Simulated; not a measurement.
# BaF2: single points about a listed cell

How do energy, forces, pressure and gap of BaF2 change under moves of single atoms, further strains and shifts, swapped elements, distortions that keep the symmetry, other functionals? Each case is one self-consistent run.

Method: DFT PBE, scalar-relativistic, plane waves, PAW.

## Step 1: The starting structure

Symmetry: P6_3/mmc, No. 194, hexagonal system. Conventional cell: a = 4.455 Å, b = 4.455 Å, c = 6.217 Å, α = 90.00°, β = 90.00°, γ = 120.00°. Ba (site symmetry -6m2) is surrounded by 11 F at 2.57 to 3.11 Å. F (site symmetry -3m) has 6 Ba at 3.01 Å and 6 F at 3.01 Å as nearest neighbours. F (site symmetry -6m2) is surrounded by 3 Ba at 2.57 Å.

Structure file:

```cif
data_structure
_symmetry_space_group_name_H-M 'P6_3/mmc'
_symmetry_Int_Tables_number 194
_cell_length_a 4.4554
_cell_length_b 4.4554
_cell_length_c 6.2167
_cell_angle_alpha 90.000
_cell_angle_beta 90.000
_cell_angle_gamma 120.000
_cell_volume 106.87
loop_
_atom_site_label
_atom_site_type_symbol
_atom_site_symmetry_multiplicity
_atom_site_Wyckoff_symbol
_atom_site_fract_x
_atom_site_fract_y
_atom_site_fract_z
_atom_site_occupancy
Ba1 Ba 2 c 0.33333 0.66667 0.25000 1
F1 F 2 a 0.00000 0.00000 0.50000 1
F2 F 2 d 0.66667 0.33333 0.25000 1
```

The structure comes from the Materials Project (structure only).

## Step 2: A distortion that keeps the symmetry

The change: strain xx, yy, zz, yz, xz, xy = -1.5, -1.5, -4.5, +0.0, +0.0, +0.0 %.

Input file input.yaml:

```yaml
crystal:
  lattice:
    - [4.390430873, 0.0, 0.0]
    - [-2.1952154365, 3.8022246696, 0.0]
    - [0.0, 0.0, 5.9395308514]
  atoms:
    - { symbol: Ba, position: [0.33333333, 0.66666667, 0.25] }
    - { symbol: Ba, position: [0.66666667, 0.33333333, 0.75] }
    - { symbol: F, position: [0.0, 0.0, 0.5] }
    - { symbol: F, position: [0.0, 0.0, 0.0] }
    - { symbol: F, position: [0.66666667, 0.33333333, 0.25] }
    - { symbol: F, position: [0.33333333, 0.66666667, 0.75] }
basis:
  ecutwfc: 420
kpoints:
  mp_grid: { grid: [6, 6, 4] }
hamiltonian:
  xc: pbe
scf:
  occupations: { method: gaussian, width: 0.02 }
output:
  forces: true
  stress: true
  eigenvalues: true
  populations: true
```

The program printed, shortened:

```text
Warning: RAYON_NUM_THREADS=1 ignored (pool sized by the plan → 1); use --threads N
[...]
Pseudopotentials: kind: paw
Pseudopotential: Ba, paw, valence charge 10, recommended cutoff 420 eV (normal), Ba.paw
Pseudopotential: F, paw, valence charge 7, recommended cutoff 420 eV (normal), F.paw
Functional definition: PBE
[...]
Crystal: 6 atoms, lattice volume = 99.151 Å³
Basis set: ecut = 420 eV, 1945 PW (Γ), exchange–correlation on 60×60×80 points (8 copies of the dense FFT grid, shifted against one another)
Bands: 30, of which v1, the nominal top of the filled ones, is band 24 counted from 1 (23 counted from 0)
Symmetry: 24 space group operations
Space group: P63/mmc (ITA 194), of the structure as read, at distance tolerance 4.6e-5 Å
k-points: 21 of 144
[...]
SCF iter   1: F=—  HF=-15143.926462 eV  |F-HF|=—  |Δ(HF+E_count)|=         —  Δρ=1.33e-3  dr2=1.95e-3  ethr=1.77e-3  ⟨swp⟩=8.4  Hψ=3444  notcnv=0
[...]
SCF iter   7: F=-15143.927568 eV  HF=-15143.927568 eV  |F-HF|=6.27e-9  |Δ(HF+E_count)|=   1.63e-7  Δρ=4.05e-6  dr2=1.18e-8  ethr=2.08e-10  ⟨swp⟩=8.0  Hψ=3272  notcnv=0
[...]
SCF converged after 7 iterations
Free energy (F): -15143.927568 eV
[...]
E sigma→0 (E₀):  -15143.927568 eV
Fermi energy:    9.082287 eV
[...]
--- Forces (eV/Å), atoms counted from 1 ---
  atom   1  Ba     0.00000000     0.00000000    -0.00000000
  atom   2  Ba     0.00000000    -0.00000000     0.00000000
  atom   3  F      0.00000000     0.00000000     0.00000000
  atom   4  F      0.00000000     0.00000000     0.00000000
  atom   5  F     -0.00000000    -0.00000000    -0.00000000
  atom   6  F     -0.00000000     0.00000000     0.00000000
[...]
--- Stress (GPa, compression-positive) ---
        3.164631       0.000000      -0.000000
        0.000000       3.164631       0.000000
       -0.000000       0.000000       3.699272
  P = ⅓ Tr σ = 3.3428 GPa (33.428 kbar)
--- Band table (eV; the first three rows and the last of 21) ---
[...]
--- Löwdin populations: 6 sites ---
  site symbol       q [e]
     0     Ba      8.2158
     1     Ba      8.2158
     2      F      7.7761
     3      F      7.7761
     4      F      7.7766
     5      F      7.7766
  spilling = 0.009649 (of n_electrons = 48.000000)
```

It took 5.6 s on 1 thread of an Arm CPU, shared host; peak memory 0.34 GiB.

Per atom:

| atom | Löwdin electrons |
| --- | --- |
| Ba1 | 8.22 |
| Ba2 | 8.22 |
| F3 | 7.78 |
| F4 | 7.78 |
| F5 | 7.78 |
| F6 | 7.78 |

The Löwdin counts miss 0.46 of the 48 electrons, which the atomic orbitals do not span, so they are no charges.

## Step 3: Functional and cell changed: PBEsol

What differs from the listed cell: strain xx, yy, zz, yz, xz, xy = -0.1, -0.1, -0.1, +0.0, +0.0, +0.0 %.

input.yaml: that of step 2 with these lines changed.

```diff
@@ -2,5 +2,5 @@
   lattice:
-    - [4.390430873, 0.0, 0.0]
-    - [-2.1952154365, 3.8022246696, 0.0]
-    - [0.0, 0.0, 5.9395308514]
+    - [4.4507568599, 0.0, 0.0]
+    - [-2.22537843, 3.8544685068, 0.0]
+    - [0.0, 0.0, 6.2102046632]
   atoms:
@@ -17,3 +17,3 @@
 hamiltonian:
-  xc: pbe
+  xc: pbesol
 scf:
@@ -24,2 +24 @@
   eigenvalues: true
-  populations: true
```

The program printed, shortened:

```text
Warning: RAYON_NUM_THREADS=1 ignored (pool sized by the plan → 1); use --threads N
[...]
[... 3 set-up lines as earlier in the session ...]
Functional definition: PBEsol
[...]
Crystal: 6 atoms, lattice volume = 106.538 Å³
Basis set: ecut = 420 eV, 2091 PW (Γ), exchange–correlation on 60×60×90 points (8 copies of the dense FFT grid, shifted against one another)
Bands: 30, of which v1, the nominal top of the filled ones, is band 24 counted from 1 (23 counted from 0)
[... 1 set-up line as earlier in the session ...]
Space group: P63/mmc (ITA 194), of the structure as read, at distance tolerance 4.7e-5 Å
k-points: 21 of 144
[...]
SCF iter   1: F=—  HF=-14938.459788 eV  |F-HF|=—  |Δ(HF+E_count)|=         —  Δρ=1.27e-2  dr2=1.12e-1  ethr=1.77e-3  ⟨swp⟩=8.1  Hψ=3425  notcnv=0  defer=1
[...]
SCF iter   8: F=-14938.428186 eV  HF=-14938.428186 eV  |F-HF|=5.76e-9  |Δ(HF+E_count)|=   5.72e-8  Δρ=3.37e-6  dr2=7.29e-9  ethr=2.08e-10  ⟨swp⟩=9.3  Hψ=2852  notcnv=0
[...]
SCF converged after 8 iterations
Free energy (F): -14938.428186 eV
[...]
E sigma→0 (E₀):  -14938.428186 eV
Fermi energy:    8.007887 eV
[...]
--- Forces (eV/Å), atoms counted from 1 ---
  atom   1  Ba     0.00000000    -0.00000000     0.00000000
  atom   2  Ba     0.00000000     0.00000000     0.00000000
  atom   3  F     -0.00000000     0.00000000     0.00000000
  atom   4  F     -0.00000000     0.00000000    -0.00000000
  atom   5  F     -0.00000000    -0.00000000     0.00000000
  atom   6  F      0.00000000     0.00000000     0.00000000
[...]
--- Stress (GPa, compression-positive) ---
       -5.003096       0.000000       0.000000
        0.000000      -5.003096       0.000000
        0.000000       0.000000      -2.933082
  P = ⅓ Tr σ = -4.3131 GPa (-43.131 kbar)
--- Band table (eV; the first three rows and the last of 21) ---
[...]
```

Run time: 5.6 s. Hardware: 1 thread of an Arm CPU, shared host; peak memory 0.35 GiB.

## Step 4: Substitution of an element, cell strained: Ba → Ca, first probe

The change: Ca takes all sites of Ba, and lengths are scaled by 0.929 as a first guess of the size; strain xx, yy, zz, yz, xz, xy = +1.3, +1.3, +1.3, +0.0, +0.0, +0.0 %.

Input file input.yaml:

```yaml
crystal:
  lattice:
    - [4.1923030445, 0.0, 0.0]
    - [-2.0961515223, 3.630640937, 0.0]
    - [0.0, 0.0, 5.8495803604]
  atoms:
    - { symbol: Ca, position: [0.33333333, 0.66666667, 0.25] }
    - { symbol: Ca, position: [0.66666667, 0.33333333, 0.75] }
    - { symbol: F, position: [0.0, 0.0, 0.5] }
    - { symbol: F, position: [0.0, 0.0, 0.0] }
    - { symbol: F, position: [0.66666667, 0.33333333, 0.25] }
    - { symbol: F, position: [0.33333333, 0.66666667, 0.75] }
basis:
  ecutwfc: 420
kpoints:
  mp_grid: { grid: [6, 6, 4] }
hamiltonian:
  xc: pbe
scf:
  occupations: { method: gaussian, width: 0.1 }
output:
  forces: true
  stress: true
  eigenvalues: true
```

The program printed, shortened:

```text
Warning: RAYON_NUM_THREADS=1 ignored (pool sized by the plan → 1); use --threads N
[...]
[... 1 set-up line as earlier in the session ...]
Pseudopotential: Ca, paw, valence charge 10, recommended cutoff 420 eV (normal), Ca.paw
[... 2 set-up lines as earlier in the session ...]
[...]
Crystal: 6 atoms, lattice volume = 89.035 Å³
Basis set: ecut = 420 eV, 1693 PW (Γ), exchange–correlation on 60×60×80 points (8 copies of the dense FFT grid, shifted against one another)
Bands: 30, of which v1, the nominal top of the filled ones, is band 24 counted from 1 (23 counted from 0)
[... 1 set-up line as earlier in the session ...]
Space group: P63/mmc (ITA 194), of the structure as read, at distance tolerance 4.5e-5 Å
k-points: 21 of 144
[...]
SCF iter   1: F=—  HF=-6877.762082 eV  |F-HF|=—  |Δ(HF+E_count)|=         —  Δρ=1.68e-3  dr2=2.15e-3  ethr=1.77e-3  ⟨swp⟩=7.3  Hψ=3075  notcnv=0
[...]
SCF iter   6: F=-6877.762561 eV  HF=-6877.762561 eV  |F-HF|=2.76e-8  |Δ(HF+E_count)|=   1.98e-6  Δρ=6.15e-6  dr2=3.63e-8  ethr=2.08e-10  ⟨swp⟩=6.4  Hψ=2871  notcnv=0
[...]
SCF converged after 6 iterations
Free energy (F): -6877.762561 eV
[...]
E sigma→0 (E₀):  -6877.762561 eV
Fermi energy:    6.097067 eV
[...]
--- Forces (eV/Å), atoms counted from 1 ---
  atom   1  Ca    -0.00000000    -0.00000000     0.00000000
  atom   2  Ca     0.00000000     0.00000000    -0.00000000
  atom   3  F      0.00000000     0.00000000     0.00000000
  atom   4  F      0.00000000    -0.00000000    -0.00000000
  atom   5  F     -0.00000000     0.00000000    -0.00000000
  atom   6  F      0.00000000    -0.00000000     0.00000000
[...]
--- Stress (GPa, compression-positive) ---
      -13.245987       0.000000       0.000000
        0.000000     -13.245987       0.000000
        0.000000       0.000000      -4.578522
  P = ⅓ Tr σ = -10.3568 GPa (-103.568 kbar)
--- Band table (eV; the first three rows and the last of 21) ---
[...]
```

It took 3.2 s on 1 thread of an Arm CPU, shared host; peak memory 0.33 GiB.

## Step 5: Substitution of an element, cell strained: Ba → Ca

input.yaml: that of step 4 with these lines changed.

```diff
@@ -19,3 +19,3 @@
 scf:
-  occupations: { method: gaussian, width: 0.1 }
+  occupations: { method: gaussian, width: 0.02 }
 output:
```

The program printed, shortened:

```text
Warning: RAYON_NUM_THREADS=1 ignored (pool sized by the plan → 1); use --threads N
[...]
[... 4 set-up lines as earlier in the session ...]
[...]
Crystal: 6 atoms, lattice volume = 89.035 Å³
Basis set: ecut = 420 eV, 1693 PW (Γ), exchange–correlation on 60×60×80 points (8 copies of the dense FFT grid, shifted against one another)
Bands: 30, of which v1, the nominal top of the filled ones, is band 24 counted from 1 (23 counted from 0)
[... 2 set-up lines as earlier in the session ...]
k-points: 21 of 144
[...]
SCF iter   1: F=—  HF=-6877.761969 eV  |F-HF|=—  |Δ(HF+E_count)|=         —  Δρ=1.68e-3  dr2=2.14e-3  ethr=1.77e-3  ⟨swp⟩=8.0  Hψ=3179  notcnv=0
[...]
SCF iter   6: F=-6877.762561 eV  HF=-6877.762561 eV  |F-HF|=2.29e-8  |Δ(HF+E_count)|=   1.95e-6  Δρ=6.49e-6  dr2=4.22e-8  ethr=2.08e-10  ⟨swp⟩=6.2  Hψ=2835  notcnv=0
[...]
SCF converged after 6 iterations
Free energy (F): -6877.762561 eV
[...]
E sigma→0 (E₀):  -6877.762561 eV
Fermi energy:    6.097067 eV
[...]
--- Forces (eV/Å), atoms counted from 1 ---
  atom   1  Ca     0.00000000    -0.00000000     0.00000000
  atom   2  Ca    -0.00000000     0.00000000    -0.00000000
  atom   3  F     -0.00000000    -0.00000000     0.00000000
  atom   4  F     -0.00000000     0.00000000    -0.00000000
  atom   5  F      0.00000000     0.00000000    -0.00000000
  atom   6  F      0.00000000    -0.00000000     0.00000000
[...]
--- Stress (GPa, compression-positive) ---
      -13.246024      -0.000000       0.000000
       -0.000000     -13.246024       0.000000
        0.000000       0.000000      -4.578522
  P = ⅓ Tr σ = -10.3569 GPa (-103.569 kbar)
--- Band table (eV; the first three rows and the last of 21) ---
[...]
```

Run time: 3.1 s. Hardware: 1 thread of an Arm CPU, shared host; peak memory 0.33 GiB.

## Step 6: A distortion of lower symmetry

The change: strain xx, yy, zz, yz, xz, xy = +1.9, +1.9, -7.1, +0.0, +0.0, +0.0 %; atoms moved by 0.06 Å root mean square, at most 0.08 Å.

Input file input.yaml:

```yaml
crystal:
  lattice:
    - [4.5379488513, 0.0, 0.0]
    - [-2.2689744257, 3.9299789864, 0.0]
    - [0.0, 0.0, 5.7723645951]
  atoms:
    - { symbol: Ba, position: [0.33333333, 0.66666667, 0.2512399668] }
    - { symbol: Ba, position: [0.66666667, 0.33333333, 0.7512399668] }
    - { symbol: F, position: [0.0, 0.0, 0.5111517264] }
    - { symbol: F, position: [0.0, 0.0, 0.0111517264] }
    - { symbol: F, position: [0.66666667, 0.33333333, 0.2376083067] }
    - { symbol: F, position: [0.33333333, 0.66666667, 0.7376083067] }
basis:
  ecutwfc: 420
kpoints:
  mp_grid: { grid: [6, 6, 4] }
hamiltonian:
  xc: pbe
scf:
  occupations: { method: gaussian, width: 0.02 }
output:
  forces: true
  stress: true
  eigenvalues: true
  populations: true
```

The program printed, shortened:

```text
Warning: RAYON_NUM_THREADS=1 ignored (pool sized by the plan → 1); use --threads N
[...]
[... 4 set-up lines as earlier in the session ...]
[...]
Crystal: 6 atoms, lattice volume = 102.945 Å³
Basis set: ecut = 420 eV, 2005 PW (Γ), exchange–correlation on 64×64×80 points (8 copies of the dense FFT grid, shifted against one another)
Bands: 30, of which v1, the nominal top of the filled ones, is band 24 counted from 1 (23 counted from 0)
Symmetry: 12 space group operations
Space group: P63mc (ITA 186), of the structure as read, at distance tolerance 4.7e-5 Å
k-points: 21 of 144 (time reversal used)
[...]
SCF converged after 8 iterations
Free energy (F): -15143.863115 eV
[...]
E sigma→0 (E₀):  -15143.863115 eV
Fermi energy:    8.692564 eV
[...]
--- Forces (eV/Å), atoms counted from 1 ---
  atom   1  Ba    -0.00000000     0.00000000    -0.00489365
  atom   2  Ba     0.00000000    -0.00000000    -0.00489365
  atom   3  F     -0.00000000    -0.00000000    -0.10374044
  atom   4  F     -0.00000000     0.00000000    -0.10374044
  atom   5  F      0.00000000    -0.00000000     0.10863407
  atom   6  F     -0.00000000     0.00000000     0.10863407
[...]
--- Stress (GPa, compression-positive) ---
       -2.180067      -0.000000       0.000000
        0.000000      -2.180067       0.000000
        0.000000       0.000000       3.478428
  P = ⅓ Tr σ = -0.2939 GPa (-2.939 kbar)
--- Band table (eV; the first three rows and the last of 21) ---
[...]
--- Löwdin populations: 6 sites ---
  site symbol       q [e]
     0     Ba      8.2192
     1     Ba      8.2192
     2      F      7.7757
     3      F      7.7757
     4      F      7.7761
     5      F      7.7761
  spilling = 0.009542 (of n_electrons = 48.000000)
```

Run time: 8.8 s. Hardware: 1 thread of an Arm CPU, shared host; peak memory 0.32 GiB.

Per atom:

| atom | Löwdin electrons |
| --- | --- |
| Ba1 | 8.22 |
| Ba2 | 8.22 |
| F3 | 7.78 |
| F4 | 7.78 |
| F5 | 7.78 |
| F6 | 7.78 |

The Löwdin counts miss 0.46 of the 48 electrons, which the atomic orbitals do not span, so they are no charges.

Sizes of the forces (eV/Å): Ba1 0.00, Ba2 0.00, F3 0.10, F4 0.10, F5 0.11, F6 0.11.

## Step 7: A single atom displaced

The change: atom 2 (Ba) moved by 0.15 Å.

Input file input.yaml:

```yaml
crystal:
  lattice:
    - [4.455390466, 0.0, 0.0]
    - [-2.227695233, 3.8584813274, 0.0]
    - [0.0, 0.0, 6.21667]
  atoms:
    - { symbol: Ba, position: [0.33333333, 0.66666667, 0.25] }
    - { symbol: Ba, position: [0.6824499509, 0.3547458996, 0.7698080323] }
    - { symbol: F, position: [0.0, 0.0, 0.5] }
    - { symbol: F, position: [0.0, 0.0, 0.0] }
    - { symbol: F, position: [0.66666667, 0.33333333, 0.25] }
    - { symbol: F, position: [0.33333333, 0.66666667, 0.75] }
basis:
  ecutwfc: 420
kpoints:
  mp_grid: { grid: [6, 6, 4] }
hamiltonian:
  xc: pbe
scf:
  occupations: { method: gaussian, width: 0.02 }
output:
  forces: true
  stress: true
  eigenvalues: true
```

The program printed, shortened:

```text
Warning: RAYON_NUM_THREADS=1 ignored (pool sized by the plan → 1); use --threads N
[...]
[... 4 set-up lines as earlier in the session ...]
[...]
Crystal: 6 atoms, lattice volume = 106.871 Å³
Basis set: ecut = 420 eV, 2103 PW (Γ), exchange–correlation on 60×60×90 points (8 copies of the dense FFT grid, shifted against one another)
Bands: 30, of which v1, the nominal top of the filled ones, is band 24 counted from 1 (23 counted from 0)
Symmetry: 1 space group operations
Space group: P1 (ITA 1), of the structure as read, at distance tolerance 4.7e-5 Å
k-points: 76 of 144 (time reversal used)
[...]
SCF iter   1: F=—  HF=-15143.952603 eV  |F-HF|=—  |Δ(HF+E_count)|=         —  Δρ=1.42e-3  dr2=2.18e-3  ethr=1.77e-3  ⟨swp⟩=8.5  Hψ=12617  notcnv=0  defer=2
[...]
SCF iter   7: F=-15143.953933 eV  HF=-15143.953934 eV  |F-HF|=5.86e-9  |Δ(HF+E_count)|=   5.32e-7  Δρ=5.11e-6  dr2=3.35e-8  ethr=2.08e-10  ⟨swp⟩=6.7  Hψ=12015  notcnv=0
[...]
SCF converged after 7 iterations
Free energy (F): -15143.953933 eV
[...]
E sigma→0 (E₀):  -15143.953933 eV
Fermi energy:    8.212484 eV
[...]
--- Forces (eV/Å), atoms counted from 1 ---
  atom   1  Ba     0.01671349     0.05203219     0.43273009
  atom   2  Ba    -0.09785604    -0.26492773    -0.38932178
  atom   3  F     -0.00765222    -0.03047602    -0.00667358
  atom   4  F     -0.00466546    -0.01269519     0.03418381
  atom   5  F      0.00533047     0.01970336    -0.14818502
  atom   6  F      0.08812762     0.23635095     0.07725181
[...]
--- Stress (GPa, compression-positive) ---
       -0.323209       0.267606       0.006010
        0.267606      -2.036764       0.046399
        0.006010       0.046399       0.056472
  P = ⅓ Tr σ = -0.7678 GPa (-7.678 kbar)
--- Band table (eV; the first three rows and the last of 76) ---
[...]
```

Run time: 29 s. Hardware: 1 thread of an Arm CPU, shared host; peak memory 0.43 GiB.

Sizes of the forces (eV/Å): Ba1 0.44, Ba2 0.48, F3 0.03, F4 0.04, F5 0.15, F6 0.26.

## Step 8: A distortion of lower symmetry

The change: strain xx, yy, zz, yz, xz, xy = -0.9, -3.0, -4.7, +1.4, -0.8, +1.9 %; atoms moved by 0.15 Å root mean square, at most 0.16 Å.

Input file input.yaml:

```yaml
crystal:
  lattice:
    - [4.417074108, 0.0834049095, -0.0363559862]
    - [-2.1363062835, 3.7001755669, 0.0726983343]
    - [-0.0507280272, 0.0878415471, 5.9246108434]
  atoms:
    - { symbol: Ba, position: [0.3622497991, 0.6903867887, 0.2643422929] }
    - { symbol: Ba, position: [0.6377502009, 0.3281369796, 0.7643422929] }
    - { symbol: F, position: [0.0075571971, -0.0315825919, 0.4977394074] }
    - { symbol: F, position: [-0.0075571971, -0.039139789, -0.0022605926] }
    - { symbol: F, position: [0.6716303074, 0.361914455, 0.2379182996] }
    - { symbol: F, position: [0.3283696926, 0.6902841576, 0.7379182996] }
basis:
  ecutwfc: 420
kpoints:
  mp_grid: { grid: [6, 6, 4] }
hamiltonian:
  xc: pbe
scf:
  occupations: { method: gaussian, width: 0.02 }
output:
  forces: true
  stress: true
  eigenvalues: true
```

The program printed, shortened:

```text
Warning: 1 symmetry operations that the atoms keep within the bar at which the run's group was sought (crystal.symmetry.tolerance 1.0e-5, or twice it) were not taken beside the 1 unitary ones that the detection took (of a slab, those that keep its plane). If the more symmetric cell is [...]
Warning: RAYON_NUM_THREADS=1 ignored (pool sized by the plan → 1); use --threads N
[...]
[... 4 set-up lines as earlier in the session ...]
[...]
Crystal: 6 atoms, lattice volume = 97.859 Å³
Basis set: ecut = 420 eV, 1917 PW (Γ), exchange–correlation on 60×60×80 points (8 copies of the dense FFT grid, shifted against one another)
Bands: 30, of which v1, the nominal top of the filled ones, is band 24 counted from 1 (23 counted from 0)
[... 1 set-up line as earlier in the session ...]
Space group: P1 (ITA 1), of the structure as read, at distance tolerance 4.6e-5 Å
k-points: 76 of 144 (time reversal used)
[...]
SCF iter   1: F=—  HF=-15143.565062 eV  |F-HF|=—  |Δ(HF+E_count)|=         —  Δρ=1.33e-3  dr2=1.67e-3  ethr=1.77e-3  ⟨swp⟩=8.5  Hψ=12670  notcnv=0  defer=2
[...]
SCF iter   7: F=-15143.566258 eV  HF=-15143.566258 eV  |F-HF|=3.67e-8  |Δ(HF+E_count)|=   3.11e-7  Δρ=7.84e-6  dr2=6.31e-8  ethr=2.08e-10  ⟨swp⟩=6.3  Hψ=10628  notcnv=0
[...]
SCF converged after 7 iterations
Free energy (F): -15143.566258 eV
[...]
E sigma→0 (E₀):  -15143.566258 eV
Fermi energy:    9.269172 eV
[...]
--- Forces (eV/Å), atoms counted from 1 ---
  atom   1  Ba    -0.95330723    -0.05347658     0.01722257
  atom   2  Ba     0.52293462     0.79891560     0.01722704
  atom   3  F     -0.34829938     0.40272727    -0.05023634
  atom   4  F     -0.17461511     0.50300667    -0.05023618
  atom   5  F      0.75309404    -0.66594124     0.03300548
  atom   6  F      0.20018341    -0.98521079     0.03300679
[...]
--- Stress (GPa, compression-positive) ---
        3.604581      -4.210049       0.328425
       -4.210049       8.466341      -0.568643
        0.328425      -0.568643       6.022024
  P = ⅓ Tr σ = 6.0310 GPa (60.310 kbar)
--- Band table (eV; the first three rows and the last of 76) ---
[...]
```

Wall time 23 s (1 thread of an Arm CPU, shared host); peak memory 0.41 GiB.

Sizes of the forces (eV/Å): Ba1 0.95, Ba2 0.95, F3 0.53, F4 0.53, F5 1.01, F6 1.01.

## Step 9: Results

| step | case | energy (meV/atom) | pressure (GPa) | largest force (eV/Å) | gap on the mesh (eV) |
| --- | --- | --- | --- | --- | --- |
| 2 | a distortion that keeps the symmetry | +0.0 | 3.3 | 0.00 | 5.95 |
| 3 | functional and cell changed: PBEsol | n/a | -4.3 | 0.00 | 5.82 |
| 5 | substitution of an element, cell strained: Ba → Ca | n/a | -10.4 | 0.00 | 4.91 |
| 6 | a distortion of lower symmetry | +10.7 | -0.3 | 0.11 | 5.38 |
| 7 | a single atom displaced | -4.4 | -0.8 | 0.48 | 5.98 |
| 8 | a distortion of lower symmetry | +60.2 | 6.0 | 1.01 | 6.03 |

Energies are counted from step 2, with the smearing taken to zero. Other atoms or functionals have another zero of energy (n/a). 

What this shows: Among the distorted cells of the listed formula and level the largest force, 1.01 eV/Å, comes in step 8, shared by 2 atoms. Among the distorted cells of the listed formula and level the gap runs from 5.38 eV to 6.03 eV.

These are semilocal Kohn-Sham gaps, which aren't the measured quantity. Such gaps usually fall short of the measured ones.
